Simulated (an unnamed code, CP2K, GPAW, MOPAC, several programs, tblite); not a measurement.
# HgIBr: cheap methods against density-functional theory, part 2 of 2

HgIBr is computed with 10 methods, up to r2SCAN.

Several programs; a static lattice, no spin polarisation. Earlier steps stand in the parts before.

**4. PBE/SZV (small basis, CP2K 2026.2)**

Contents of run.inp:

```
&GLOBAL
 PROJECT run
 RUN_TYPE ENERGY_FORCE
 PRINT_LEVEL LOW
&END GLOBAL
&FORCE_EVAL
 METHOD QS
 STRESS_TENSOR ANALYTICAL
 &DFT
  BASIS_SET_FILE_NAME BASIS_MOLOPT
  POTENTIAL_FILE_NAME GTH_POTENTIALS
  &QS
   EXTRAPOLATION USE_GUESS
  &END QS
  &MGRID
   CUTOFF 350
   REL_CUTOFF 50
  &END MGRID
  &XC
   &XC_FUNCTIONAL PBE
   &END XC_FUNCTIONAL
  &END XC
  &KPOINTS
   SCHEME MONKHORST-PACK 5 5 3
   SYMMETRY F
   FULL_GRID F
  &END KPOINTS
  &SCF
   ADDED_MOS 12
   EPS_SCF 1e-6
   MAX_SCF 80
   &DIAGONALIZATION
   &END DIAGONALIZATION
   &MIXING
    METHOD BROYDEN_MIXING
    ALPHA 0.3
   &END MIXING
   &SMEAR
    METHOD FERMI_DIRAC
    ELECTRONIC_TEMPERATURE [K] 232
   &END SMEAR
   &PRINT
    &ITERATION_INFO
    &END ITERATION_INFO
   &END PRINT
  &END SCF
  &PRINT
   &BAND_STRUCTURE
    FILE_NAME bands.bs
    ADDED_MOS 6
    &KPOINT_SET
     UNITS B_VECTOR
     SPECIAL_POINT 0.00000000 0.00000000 0.00000000
     NPOINTS 0
    &END KPOINT_SET
    &KPOINT_SET
     UNITS B_VECTOR
     SPECIAL_POINT 0.50000000 -0.50000000 0.00000000
     NPOINTS 0
    &END KPOINT_SET
    &KPOINT_SET
     UNITS B_VECTOR
     SPECIAL_POINT 0.65009115 -0.34990885 0.00000000
     NPOINTS 0
    &END KPOINT_SET
    &KPOINT_SET
     UNITS B_VECTOR
     SPECIAL_POINT 0.34990885 0.34990885 0.00000000
     NPOINTS 0
    &END KPOINT_SET
    &KPOINT_SET
     UNITS B_VECTOR
     SPECIAL_POINT 0.00000000 0.00000000 -0.50000000
     NPOINTS 0
    &END KPOINT_SET
    &KPOINT_SET
     UNITS B_VECTOR
     SPECIAL_POINT 0.34990885 0.34990885 -0.50000000
     NPOINTS 0
    &END KPOINT_SET
    &KPOINT_SET
     UNITS B_VECTOR
     SPECIAL_POINT 0.65009115 -0.34990885 -0.50000000
     NPOINTS 0
    &END KPOINT_SET
    &KPOINT_SET
     UNITS B_VECTOR
     SPECIAL_POINT 0.50000000 -0.50000000 -0.50000000
     NPOINTS 0
    &END KPOINT_SET
    &KPOINT_SET
     UNITS B_VECTOR
     SPECIAL_POINT 0.50000000 0.00000000 0.00000000
     NPOINTS 0
    &END KPOINT_SET
    &KPOINT_SET
     UNITS B_VECTOR
     SPECIAL_POINT 0.00000000 0.00000000 0.36979200
     NPOINTS 0
    &END KPOINT_SET
    &KPOINT_SET
     UNITS B_VECTOR
     SPECIAL_POINT 0.25000000 0.00000000 0.00000000
     NPOINTS 0
    &END KPOINT_SET
    &KPOINT_SET
     UNITS B_VECTOR
     SPECIAL_POINT 0.00000000 0.25000000 0.00000000
     NPOINTS 0
    &END KPOINT_SET
    &KPOINT_SET
     UNITS B_VECTOR
     SPECIAL_POINT 0.00000000 0.00000000 0.25000000
     NPOINTS 0
    &END KPOINT_SET
    &KPOINT_SET
     UNITS B_VECTOR
     SPECIAL_POINT 0.25000000 0.25000000 0.00000000
     NPOINTS 0
    &END KPOINT_SET
    &KPOINT_SET
     UNITS B_VECTOR
     SPECIAL_POINT 0.25000000 0.00000000 0.25000000
     NPOINTS 0
    &END KPOINT_SET
    &KPOINT_SET
     UNITS B_VECTOR
     SPECIAL_POINT 0.00000000 0.25000000 0.25000000
     NPOINTS 0
    &END KPOINT_SET
    &KPOINT_SET
     UNITS B_VECTOR
     SPECIAL_POINT 0.25000000 0.25000000 0.25000000
     NPOINTS 0
    &END KPOINT_SET
   &END BAND_STRUCTURE
  &END PRINT
 &END DFT
 &SUBSYS
  &CELL
   A 4.26027936 0.00000000 0.00000000
   B -1.82741945 3.84844363 0.00000000
   C -0.00000000 0.00000000 13.07661922
  &END CELL
  &COORD
   SCALED
   Hg 0.84212676 0.15787324 0.50059456
   Hg 0.15787324 0.84212676 0.00059456
   I 0.88904953 0.11095047 0.13862319
   I 0.11095047 0.88904953 0.63862319
   Br 0.58405700 0.41594300 0.37278125
   Br 0.41594300 0.58405700 0.87278125
  &END COORD
  &KIND Hg
   BASIS_SET SZV-MOLOPT-SR-GTH
   POTENTIAL GTH-PBE
  &END KIND
  &KIND I
   BASIS_SET SZV-MOLOPT-SR-GTH
   POTENTIAL GTH-PBE
  &END KIND
  &KIND Br
   BASIS_SET SZV-MOLOPT-SR-GTH
   POTENTIAL GTH-PBE
  &END KIND
 &END SUBSYS
 &PRINT
  &STRESS_TENSOR
  &END STRESS_TENSOR
  &FORCES
  &END FORCES
 &END PRINT
&END FORCE_EVAL
```

On the command line:

```console
> cp2k.psmp -i run.inp
```

Log, cut to the lines that bear on the results:

```text
[...]
 CP2K| version string:                                       CP2K version 2026.2
[...]
                             - Atoms:                                          6
[...]
                             - Spherical basis functions:                     34
[...]
 Number of electrons:                                                         52
[...]
     1 NoMix/Diag. 0.30E+00     1.28175463      -132.1937684607 -1.32E+02
[...]
    15 Broy./Diag. 0.30E+00     0.00000058      -132.0104924210  4.02E-06
  *** SCF run converged in    15 steps ***
[...]
  Overlap energy of the core charge distribution:               0.00000002955247
  Self energy of the core charge distribution:               -247.18927306543674
  Core Hamiltonian energy:                                     67.20166864720353
  Hartree energy:                                              69.78976385866578
  Exchange-correlation energy:                                -21.81265189094672
  Electronic entropic energy:                                  -0.00000000000035
  Fermi energy:                                                 0.14373789094198
  Total energy:                                              -132.01049242096201
  Total energy (extrapolated to T->0):                       -132.01049242096184
[...]
 ENERGY| Total FORCE_EVAL ( QS ) energy [hartree]           -132.010484354514460
 FORCES| Atomic forces [hartree/bohr]
 FORCES|   Atom     x               y               z               |f|
 FORCES|      1  4.21550600E-04 -2.66509352E-04 -1.30245581E-03   1.39467676E-03
 FORCES|      2 -4.21551030E-04  2.66509268E-04 -1.30245491E-03   1.39467604E-03
 FORCES|      3 -1.41333560E-02  8.93467739E-03  1.74914800E-02   2.41977702E-02
 FORCES|      4  1.41333575E-02 -8.93467814E-03  1.74914792E-02   2.41977708E-02
 FORCES|      5 -1.50953982E-02  9.54281373E-03 -1.61735703E-02   2.40939976E-02
 FORCES|      6  1.50953972E-02 -9.54281290E-03 -1.61735702E-02   2.40939965E-02
 FORCES| Sum     9.37677019E-13 -6.50816206E-13  3.09079568E-05
 FORCES| Total atomic force                                       3.09079568E-05
[...]
```

Gap 2.43 eV; pressure 5.7 GPa.

Further single points at scaled volumes (the reference cell, shape and fractional coordinates held; logs not shown):

| volume (Å³/atom) | energy (meV/atom, from the lowest) |
| --- | --- |
| 31.44 | 341.6 |
| 33.59 | 184.3 |
| 35.73 | 84.9 |
| 37.88 | 27.3 |
| 40.02 | 0.0 |

The lowest point lies at the end of the range, so no fit is made.

**5. coarse PBE (low cutoff and mesh, the unnamed code)**

Contents of input.yaml:

```yaml
crystal:
  lattice:
    - [2.2764734658, -3.6010621796, 0.0]
    - [2.2764734658, 3.6010621796, 0.0]
    - [0.0, 0.0, 13.076619224]
  atoms:
    - { symbol: Hg, position: [0.8421267644, 0.1578732356, 0.5005945593] }
    - { symbol: Hg, position: [0.1578732356, 0.8421267644, 0.0005945593] }
    - { symbol: I, position: [0.8890495302, 0.1109504698, 0.138623194] }
    - { symbol: I, position: [0.1109504698, 0.8890495302, 0.638623194] }
    - { symbol: Br, position: [0.5840569978, 0.4159430022, 0.3727812466] }
    - { symbol: Br, position: [0.4159430022, 0.5840569978, 0.8727812466] }
kpoints:
  mp_grid: { grid: [4, 4, 2] }
  band_path:
    path:
      - [0.0, 0.0, 0.0]
      - [0.5, -0.5, 0.0]
      - [0.6500911516, -0.3499088484, 0.0]
      - [0.3499088484, 0.3499088484, 0.0]
      - [0.0, 0.0, -0.5]
      - [0.3499088484, 0.3499088484, -0.5]
      - [0.6500911516, -0.3499088484, -0.5]
      - [0.5, -0.5, -0.5]
      - [0.5, 0.0, 0.0]
      - [0.0, 0.0, 0.369792]
    npoints: 1
hamiltonian:
  xc: pbe
scf:
  occupations: { method: fermi_dirac, width: 0.02 }
  n_extra_bands: 5
output:
  forces: true
  stress: true
  eigenvalues: true
basis:
  ecutwfc: 260
```

On the command line:

```console
> dft run input.yaml --threads 2 --pin off --max-ram 3686MiB --backend cpu --events-out ev --progress --plain --runs-dir out
```

Log, cut to the lines that bear on the results:

```text
Warning: basis.ecutwfc = 260 eV is below the records' recommended 420 eV, and the density's cutoff is lower with it unless basis.ecutrho_ratio is high enough to keep the records' density cutoff: compare with a run at a higher cutoff
Warning: RAYON_NUM_THREADS=2 ignored (pool sized by the plan → 2); use --threads N
scf.n_extra_bands = 5 over 44 filled bands (N_el = 88.0): the run solves 49 bands
[...]
Pseudopotentials: kind: paw
Pseudopotential: Hg, paw, valence charge 20, recommended cutoff 420 eV (normal), Hg.paw
Pseudopotential: I, paw, valence charge 17, recommended cutoff 420 eV (normal), I.paw
Pseudopotential: Br, paw, valence charge 7, recommended cutoff 420 eV (normal), Br.paw
Functional definition: PBE
[...]
Crystal: 6 atoms, lattice volume = 214.397 Å³
Basis set: ecut = 260 eV, 2039 PW (Γ), exchange–correlation on 48×48×144 points (8 copies of the dense FFT grid, shifted against one another)
Bands: 49, of which v1, the nominal top of the filled ones, is band 44 counted from 1 (43 counted from 0)
[...]
k-points: 14 of 32
[...]
SCF iter   1: F=—  HF=-48218.014295 eV  |F-HF|=—  |Δ(HF+E_count)|=         —  Δρ=1.23e-2  dr2=1.34e-1  ethr=1.77e-3  ⟨swp⟩=8.8  Hψ=3047  notcnv=0
[...]
SCF iter   7: F=-48217.960882 eV  HF=-48217.960882 eV  |F-HF|=2.76e-8  |Δ(HF+E_count)|=   3.10e-7  Δρ=3.42e-6  dr2=4.17e-8  ethr=1.14e-10  ⟨swp⟩=11.1  Hψ=3180  notcnv=0
[...]
NSCF: frozen V_eff on 10 k-points
SCF converged after 7 iterations
Free energy (F): -48217.960882 eV
[...]
E sigma→0 (E₀):  -48217.960882 eV
Fermi energy:    5.885306 eV
[...]
--- Forces (eV/Å), atoms counted from 1 ---
  atom   1  Hg     0.00000000     0.01677680     0.04602215
  atom   2  Hg     0.00000000    -0.01677680     0.04602215
  atom   3  I      0.00000000     0.13272001     0.13110764
  atom   4  I      0.00000000    -0.13272001     0.13110764
  atom   5  Br    -0.00000000     0.10370523    -0.17711670
  atom   6  Br    -0.00000000    -0.10370523    -0.17711670
[...]
--- Stress (GPa, compression-positive) ---
        1.588946       0.000000       0.000000
        0.000000       2.268794       0.000000
        0.000000       0.000000       1.884089
  P = ⅓ Tr σ = 1.9139 GPa (19.139 kbar)
--- Band table (eV; the first three rows and the last of 14) ---
[...]
```

Run time: 6.8 s. Hardware: 2 threads of Arm Neoverse V1, shared host; peak memory 0.36 GiB.

Gap 1.98 eV; pressure 1.9 GPa.

Further single points at scaled volumes (the reference cell, shape and fractional coordinates held; logs not shown):

| volume (Å³/atom) | energy (meV/atom, from the lowest) |
| --- | --- |
| 32.87 | 77.6 |
| 34.30 | 37.4 |
| 35.73 | 16.6 |
| 37.16 | 0.0 |
| 38.59 | 6.0 |
| 40.02 | 8.6 |

No fit is made from these points.

**6. GLLB-SC (model potential, GPAW 26.7.0)**

GLLB-SC adds a derivative discontinuity to the Kohn-Sham gap; it has no energy to relax with.

Contents of run.py:

```python
import json
from ase import Atoms
from gpaw import GPAW, PW, FermiDirac

atoms = Atoms(['Hg', 'Hg', 'I', 'I', 'Br', 'Br'],
              cell=[[2.27647347, -3.60106218, 0.0], [2.27647347, 3.60106218, 0.0], [0.0, 0.0, 13.07661922]],
              scaled_positions=[[0.842126764, 0.157873236, 0.500594559], [0.157873236, 0.842126764, 0.000594559], [0.88904953, 0.11095047, 0.138623194], [0.11095047, 0.88904953, 0.638623194], [0.584056998, 0.415943002, 0.372781247], [0.415943002, 0.584056998, 0.872781247]],
              pbc=True)
calc = GPAW(mode=PW(400), xc='GLLBSC', kpts={'size': (4, 4, 2), 'gamma': True},
            occupations=FermiDirac(0.02), maxiter=100, legacy_gpaw=True, txt='gpaw.txt')
atoms.calc = calc
res = {'energy': atoms.get_potential_energy(force_consistent=True)}
res['electrons'] = calc.get_number_of_electrons()
res['k'] = calc.get_ibz_k_points().tolist()
res['levels'] = [calc.get_eigenvalues(kpt=i).tolist() for i in range(len(res['k']))]
points = [[0.0, 0.0, 0.0], [0.5, -0.5, 0.0], [0.650091, -0.349909, 0.0], [0.349909, 0.349909, 0.0], [0.0, 0.0, -0.5], [0.349909, 0.349909, -0.5], [0.650091, -0.349909, -0.5], [0.5, -0.5, -0.5], [0.5, 0.0, 0.0], [0.0, 0.0, 0.369792]]
bands = calc.fixed_density(kpts=points, symmetry='off', nbands=round(res['electrons']) // 2 + 6, convergence={'bands': -2}, txt='bands.txt')
res['points'] = [bands.get_eigenvalues(kpt=i).tolist() for i in range(len(points))]
homo, lumo = bands.get_homo_lumo()
potential = calc.hamiltonian.xc.response.calculate_discontinuity_potential(homo, lumo)
res['discontinuity'] = bands.hamiltonian.xc.response.calculate_discontinuity(potential)
json.dump(res, open('results.json', 'w'))
print('free energy (eV):', round(res['energy'], 5))
```

On the command line:

```console
> python run.py
```

Log, cut to the lines that bear on the results:

```text
[...]
  mode: {ecut: 400.0,
[...]
    cutoffs:
[...]
  Cutoff energy: 400.000 eV
[...]
  Total Charge: 0.000000
[...]
Number of atoms: 6
[...]
Number of bands in calculation: 40
Number of valence electrons: 64
[...]
iter:   1   -13.299730
[...]
iter:  25   -11.514293c  -7.68c -5.00c
Converged after 25 iterations.
Dipole moment: (-0.000000, 0.000014, -0.856664) |e|*Ang
Energy contributions relative to reference atoms: (reference = -1594656.801622)
Kinetic:       +255.884196
Potential:     -235.364792
External:        +0.000000
XC:             -28.423702
Entropy (-ST):   -0.000000
Local:           -3.609995
SIC:             +0.000000
--------------------------
Free energy:    -11.514293
Extrapolated:   -11.514293
GLLBSC response reference energy: 0.22521 eV (from HOMO)
[...]
 Kpt  Band  Eigenvalues  Occupancy
  0    30      0.18358    2.00000
  0    31      0.20699    2.00000
  0    32      2.55224    0.00000
  0    33      3.64193    0.00000
  1    30      0.22382    2.00000
  1    31      0.22500    2.00000
  1    32      3.10317    0.00000
  1    33      3.10320    0.00000
Fermi level: 1.91691
Gap: 2.327 eV
Transition (v -> c):
  (s=0, k=1, n=31, [0.00, 0.00, 0.50]) -> (s=0, k=0, n=32, [0.00, 0.00, 0.00])
Direct/indirect transitions are different
Direct gap: 2.345 eV
Transition at: (s=0, k=0, n=31, [0.00, 0.00, 0.00])
free energy (eV): -11.51429
```

Kohn-Sham gap 2.32 eV; with the derivative discontinuity of 0.98 eV the gap is 3.30 eV.

**7. PBE (plane waves, the unnamed code)**

input.yaml: that of step 5 with these lines changed.

```diff
@@ -13,3 +13,3 @@
 kpoints:
-  mp_grid: { grid: [4, 4, 2] }
+  mp_grid: { grid: [6, 6, 2] }
   band_path:
@@ -30,3 +30,3 @@
 scf:
-  occupations: { method: fermi_dirac, width: 0.02 }
+  occupations: { method: fixed }
   n_extra_bands: 5
@@ -36,3 +36 @@
   eigenvalues: true
-basis:
-  ecutwfc: 260
```

On the command line:

```console
> dft run input.yaml --threads 2 --pin off --max-ram 3686MiB --backend cpu --events-out ev --progress --plain --runs-dir out
```

Log, cut to the lines that bear on the results:

```text
Warning: RAYON_NUM_THREADS=2 ignored (pool sized by the plan → 2); use --threads N
scf.n_extra_bands = 5 over 44 filled bands (N_el = 88.0): the run solves 49 bands
[...]
Pseudopotentials: kind: paw
Pseudopotential: Hg, paw, valence charge 20, recommended cutoff 420 eV (normal), Hg.paw
Pseudopotential: I, paw, valence charge 17, recommended cutoff 420 eV (normal), I.paw
Pseudopotential: Br, paw, valence charge 7, recommended cutoff 420 eV (normal), Br.paw
Functional definition: PBE
[...]
Crystal: 6 atoms, lattice volume = 214.397 Å³
Basis set: ecut = 420 eV, 4173 PW (Γ), exchange–correlation on 60×60×180 points (8 copies of the dense FFT grid, shifted against one another)
Bands: 49, of which v1, the nominal top of the filled ones, is band 44 counted from 1 (43 counted from 0)
Symmetry: 4 space group operations
Space group: Cmc21 (ITA 36), of the structure as read, at distance tolerance 6.0e-5 Å
[...]
SCF iter   7: F=-48221.251248 eV  HF=-48221.251248 eV  |F-HF|=2.74e-8  |Δ(HF+E_count)|=   1.38e-7  Δρ=2.08e-6  dr2=1.60e-8  ethr=1.14e-10  ⟨swp⟩=14.7  Hψ=7407  notcnv=0
[...]
NSCF: frozen V_eff on 10 k-points
SCF converged after 7 iterations
Free energy (F): -48221.251248 eV
[...]
E sigma→0 (E₀):  -48221.251248 eV
Fermi energy:    4.885758 eV
[...]
--- Forces (eV/Å), atoms counted from 1 ---
  atom   1  Hg     0.00000000     0.01028060     0.02495090
  atom   2  Hg     0.00000000    -0.01028060     0.02495090
  atom   3  I      0.00000000     0.08886348     0.12348540
  atom   4  I      0.00000000    -0.08886348     0.12348540
  atom   5  Br    -0.00000000     0.06518457    -0.14844715
  atom   6  Br    -0.00000000    -0.06518457    -0.14844715
[...]
--- Stress (GPa, compression-positive) ---
        1.663588       0.000000       0.000000
        0.000000       2.094684       0.000000
        0.000000       0.000000       1.829450
  P = ⅓ Tr σ = 1.8626 GPa (18.626 kbar)
--- Band table (eV; the first three rows and the last of 26) ---
[...]
```

Run time: 19 s. Hardware: 2 threads of Arm Neoverse V1, shared host; peak memory 0.54 GiB.

Gap 1.99 eV; pressure 1.9 GPa.

**8. r2SCAN (plane waves, the unnamed code)**

input.yaml: that of step 7 with these lines changed.

```diff
@@ -28,3 +28,3 @@
 hamiltonian:
-  xc: pbe
+  xc: r2scan
 scf:
```

On the command line:

```console
> dft run input.yaml --threads 2 --pin off --max-ram 3686MiB --backend cpu --events-out ev --progress --plain --runs-dir out
```

Log, cut to the lines that bear on the results:

```text
Warning: RAYON_NUM_THREADS=2 ignored (pool sized by the plan → 2); use --threads N
scf.n_extra_bands = 5 over 44 filled bands (N_el = 88.0): the run solves 49 bands
[...]
Pseudopotentials: kind: paw
Pseudopotential: Hg, paw, valence charge 20, recommended cutoff 500 eV (meta_gga), Hg.paw
Pseudopotential: I, paw, valence charge 17, recommended cutoff 500 eV (meta_gga), I.paw
Pseudopotential: Br, paw, valence charge 7, recommended cutoff 500 eV (meta_gga), Br.paw
Functional definition: r2SCAN
[...]
Crystal: 6 atoms, lattice volume = 214.397 Å³
Basis set: ecut = 500 eV, 5439 PW (Γ), exchange–correlation on 128×128×384 points (64 copies of the dense FFT grid, shifted against one another)
Bands: 49, of which v1, the nominal top of the filled ones, is band 44 counted from 1 (43 counted from 0)
Symmetry: 4 space group operations
Space group: Cmc21 (ITA 36), of the structure as read, at distance tolerance 6.0e-5 Å
[...]
SCF iter   7: F=-48300.134925 eV  HF=-48300.134925 eV  |F-HF|=2.92e-8  |Δ(HF+E_count)|=   3.60e-7  Δρ=3.47e-6  dr2=4.06e-8  dr2_τ=9.70e-10  ethr=1.14e-10  ⟨swp⟩=14.9  Hψ=7351  notcnv=0
[...]
NSCF: frozen V_eff on 10 k-points
SCF converged after 7 iterations
Free energy (F): -48300.134925 eV
[...]
E sigma→0 (E₀):  -48300.134925 eV
Fermi energy:    4.549110 eV
[...]
--- Forces (eV/Å), atoms counted from 1 ---
  atom   1  Hg    -0.00000000    -0.00269155     0.00432596
  atom   2  Hg     0.00000000     0.00269155     0.00432596
  atom   3  I     -0.00000000    -0.01374180    -0.00441226
  atom   4  I     -0.00000000     0.01374180    -0.00441226
  atom   5  Br     0.00000000    -0.01070508     0.00008607
  atom   6  Br    -0.00000000     0.01070508     0.00008607
[...]
--- Stress (GPa, compression-positive) ---
        0.868982       0.000000       0.000000
        0.000000       0.790691       0.000000
        0.000000       0.000000       0.760478
  P = ⅓ Tr σ = 0.8067 GPa (8.067 kbar)
--- Band table (eV; the first three rows and the last of 26) ---
[...]
```

Wall time 39 s (2 threads of Arm Neoverse V1, shared host); peak memory 0.87 GiB.

Gap 2.38 eV; pressure 0.8 GPa.

**9. All methods side by side**

Run the same way but not shown above: PM6, GFN1-xTB (tblite), GFN2-xTB (tblite).

Gap and time are those of the single point on the reference cell; the volume comes from each method's relaxation, or else from its energy curve; the modulus is at fixed shape. Times are rough (shared host). GLLB-SC's gap includes its derivative discontinuity.

| method | kind | gap (eV) | volume (Å³/atom) | B₀ (GPa) | atoms computed | CPU time |
| --- | --- | --- | --- | --- | --- | --- |
| PM6 | semi-empirical | 6.96 | – | – | 48 | – |
| PM7 | semi-empirical | 7.72 | 35.78 | 36 | 48 | – |
| GFN1-xTB (tblite) | tight binding | 4.18 | 35.70 | 36 | 48 | – |
| GFN2-xTB (tblite) | tight binding | 2.72 | – | – | 48 | – |
| PBE/DZVP | small basis | 2.09 | 38.75 | 27 | 6 | – |
| PBE/SZV | small basis | 2.43 | – | – | 6 | – |
| coarse PBE | low cutoff and mesh | 1.98 | – | – | 6 | 13 s |
| GLLB-SC | model potential | 3.30 | – | – | 6 | – |
| PBE | plane waves | 1.99 | – | – | 6 | 38 s |
| r2SCAN | plane waves | 2.38 | – | – | 6 | 77 s |

**10. What came out**

The summary covers parts 1 to 2.

| quantity | value |
| --- | --- |
| r2SCAN | gap 2.38 eV |
| gap: nearest and farthest of the other methods | PBE/SZV (+0.05 eV), PM7 (+5.34 eV) |

**Reading.** For the gap, of the 8 methods compared (full PBE left aside), PBE/SZV comes nearest to r2SCAN and PM7 is farthest. A minimal basis or a coarse cutoff and mesh shifts results by its own error, so closeness to r2SCAN can be chance. Cluster runs see only the k-points that fold onto the zone centre, so their gaps can miss the band edges. GLLB-SC is compared with its derivative discontinuity added. No r2SCAN modulus is at hand, so moduli aren't ranked. r2SCAN is a yardstick, not the truth: it usually gives gaps below the measured ones. Spin-orbit coupling is left out throughout.
